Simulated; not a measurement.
# Tb3SiTe: one candidate of a structure search, part 3 of 3

Aim: relax a trial structure of Tb3SiTe and see where it ends.

DFT PBE, scalar-relativistic, plane waves, PAW; 4f electrons in the core of a trivalent norm-conserving potential. The steps go on from the part before.

## (4) Final relaxation

The end of the coarse run is made exact in the group found at a tolerance of 0.06 Å and reduced to its primitive cell.

input.yaml reads:

```yaml
crystal:
  lattice:
    - [5.3652087976, 0.0, 0.0]
    - [0.0, 5.3652087976, 0.0]
    - [0.0, 0.0, 5.3652087976]
  atoms:
    - { symbol: Tb, position: [0.5, 0.0, 0.5] }
    - { symbol: Tb, position: [0.5, 0.5, 0.0] }
    - { symbol: Tb, position: [0.0, 0.5, 0.5] }
    - { symbol: Si, position: [0.5, 0.5, 0.5] }
    - { symbol: Te, position: [0.0, 0.0, 0.0] }
basis:
  ecutwfc: 690
kpoints:
  mp_grid: { grid: [8, 8, 8] }
hamiltonian:
  xc: pbe
  pseudopotentials:
    kind: paw
    paw: { Tb: "pseudopotentials/pbe/nc/lanthanide_3plus/Tb.nc.paw" }
scf:
  occupations: { method: gaussian, width: 0.1 }
output:
  forces: true
  stress: true
  eigenvalues: true
  write_density: true
  write_potential: true
  elf: true
  volumetric_format: npy
relax:
  adjacent_minimum: "off"
  f_tol: 0.01
  max_steps: 80
  cell: { stress_tol: 0.05 }
```

On the command line:

```
> dft run input.yaml --threads 1 --pin off --max-ram 2560MiB --backend cpu --events-out ev --progress --plain --runs-dir out
```

The log of the run, shortened:

```text
Warning: RAYON_NUM_THREADS=1 ignored (pool sized by the plan → 1); use --threads N
Tb: read from a norm-conserving record beside PAW files; such a site has no one-centre terms, and under a hybrid no exact exchange with its core (scaled_semilocal), whatever hamiltonian.pseudopotentials.frozen_core_exchange says
[...]
Pseudopotentials: kind: paw
Pseudopotential: Tb, nc, valence charge 11, recommended cutoff 680.284656 eV (normal), <dir>
[...]
  F+E_penalty+E_count = -11098.96480045 eV   max|allowed force component| = 2.080e-29 eV/Å   (the final SCF, on the basis selected at the relaxed cell)
  cell:  # Å, volume = 154.4400 Å³
    - [5.3652087976, 0.0, 0.0]
    - [0.0, 5.3652087976, 0.0]
    - [0.0, 0.0, 5.3652087976]
  atoms:
    - { symbol: Tb, position: [0.5, 0.0, 0.5] }
    - { symbol: Tb, position: [0.5, 0.5, 0.0] }
    - { symbol: Tb, position: [0.0, 0.5, 0.5] }
    - { symbol: Si, position: [0.5, 0.5, 0.5] }
    - { symbol: Te, position: [0.0, 0.0, 0.0] }
```

Run time: 43 s. Hardware: 1 thread of Arm Neoverse V2, shared host; peak memory 0.61 GiB.

Relaxation path:

| step | E - E(step 1) (eV/cell) | largest force component (eV/Å) | pressure (GPa) | volume (Å³) |
| --- | --- | --- | --- | --- |
| 1 | 0.0000 | 0.0000 | 0.02 | 154.44 |
| 2 | 0.0000 | 0.0000 | 0.02 | 154.44 |

Step 1 is the start. Step 2 repeats the geometry before it on a plane-wave basis chosen anew for that cell, so its energy need not be comparable with the rows above.

|  | before | after | change |
| --- | --- | --- | --- |
| a (Å) | 5.365 | 5.365 | 0.0 % |
| b (Å) | 5.365 | 5.365 | 0.0 % |
| c (Å) | 5.365 | 5.365 | 0.0 % |
| volume (Å³/atom) | 30.89 | 30.89 | 0.0 % |
| shortest distance (Å) | 2.683 | 2.683 | 0.0 % |
| space group (0.01 Å) | Pm-3m | Pm-3m | same |

The run keeps the 48 symmetry operations of the start, so it could not have lowered the symmetry.

Density in a lattice plane of the grid's cell (edges 5.37 and 5.37 Å, at 0.500 of the third edge), which holds Tb and Si.

Ten even steps from '0' (0.04 e/Å³) to '9' (2.71 e/Å³):
```
000000002797679720000000
000000001479997410000000
000000000134543100000000
000000000011111000000000
000000000000100000000000
110000000011111000000001
543100000111111100000134
997410001111111110001479
579731011110001111013797
259831111100000111113895
579731011110001111013797
997410001111111110001479
543100000111111100000134
110000000011111000000001
000000000000100000000000
000000000011111000000000
000000000134543100000000
000000001479997410000000
000000002797679720000000
000000013895259831000000
```
Columns run along the first of these edges and rows up along the second, over one cell in 24 and 20 even steps from the bottom left corner. Atoms in the plane (fractional): Tb at (0.50, 0.00), Tb at (0.00, 0.50), Si at (0.50, 0.50).

ELF in the same plane.

Ten even steps from ' ' (0.01) to '@' (0.86):
```
------::..  ..--%%@@@@++--++@@@@%%--..  ..::----
::::::::....  ::++%%@@@@@@@@@@%%++::  ....::::::
......::........::==##%%%%%%##==::........::....
    ......::::::::::::------::::::::::::......  
....  ....::========----------========::....  ..
++==--....::==######################==::....--==
@@@@##++::::==##%%@@%%%%##%%%%@@%%##==::::++##@@
@@@@@@%%==::--##%%%%##++==++##%%%%##--::==%%@@@@
--++@@@@**::--**%%##==------==##%%**--::**@@@@++
  ::%%@@**----**%%**==--==--==**%%**----**@@%%::
--++@@@@**::--**%%##==------==##%%**--::**@@@@++
@@@@@@%%==::--##%%%%##++==++##%%%%##--::==%%@@@@
@@@@##++::::==##%%@@%%%%##%%%%@@%%##==::::++##@@
++==--....::==######################==::....--==
....  ....::========----------========::....  ..
    ......::::::::::::------::::::::::::......  
......::........::==##%%%%%%##==::........::....
::::::::....  ::++%%@@@@@@@@@@%%++::  ....::::::
------::..  ..--%%@@@@++--++@@@@%%--..  ..::----
------::..  ..==@@@@##::  ::##@@@@==..  ..::----
```
Columns run along the first of these edges and rows up along the second, over one cell in 24 and 20 even steps from the bottom left corner. Atoms in the plane (fractional): Tb at (0.50, 0.00), Tb at (0.00, 0.50), Si at (0.50, 0.50).

Both are smooth fields of the valence electrons: close to the nuclei they are not physical.

The highest ELF values outside the cores: 0.81 beside Si, off the lines to its neighbours, 1.1 Å from Si; 0.66 beside Te, off the lines to its neighbours, 1.3 Å from Te.

## (5) What came out

What follows sums up all 3 parts. Changes of volume or cell count from the first structure of part 1.

```
                              quantity                                                                      value
symmetry at the end (tolerance 0.05 Å)                                                space group Pm-3m (No. 221)
                     conventional cell  a = 5.365 Å, b = 5.365 Å, c = 5.365 Å, α = 90.00°, β = 90.00°, γ = 90.00°
                                volume                                                              30.89 Å³/atom
              energy over the elements                                                              -0.37 eV/atom
                       gap on the mesh                                                               none (metal)
```

In words: The space group Pm-3m (No. 221) is kept, and the volume per atom grows by 19.6 % from the first guess. A negative formation energy is needed for stability but isn't enough; other structures and compounds were not set against it here. No finished test with a distortion of lower symmetry is shown, so the end may be a saddle point. The runs treat Tb, Te without spin-orbit coupling. The lanthanide's 4f electrons sit in the core of its potential, so it is trivalent by construction and shows no f bands or moments.

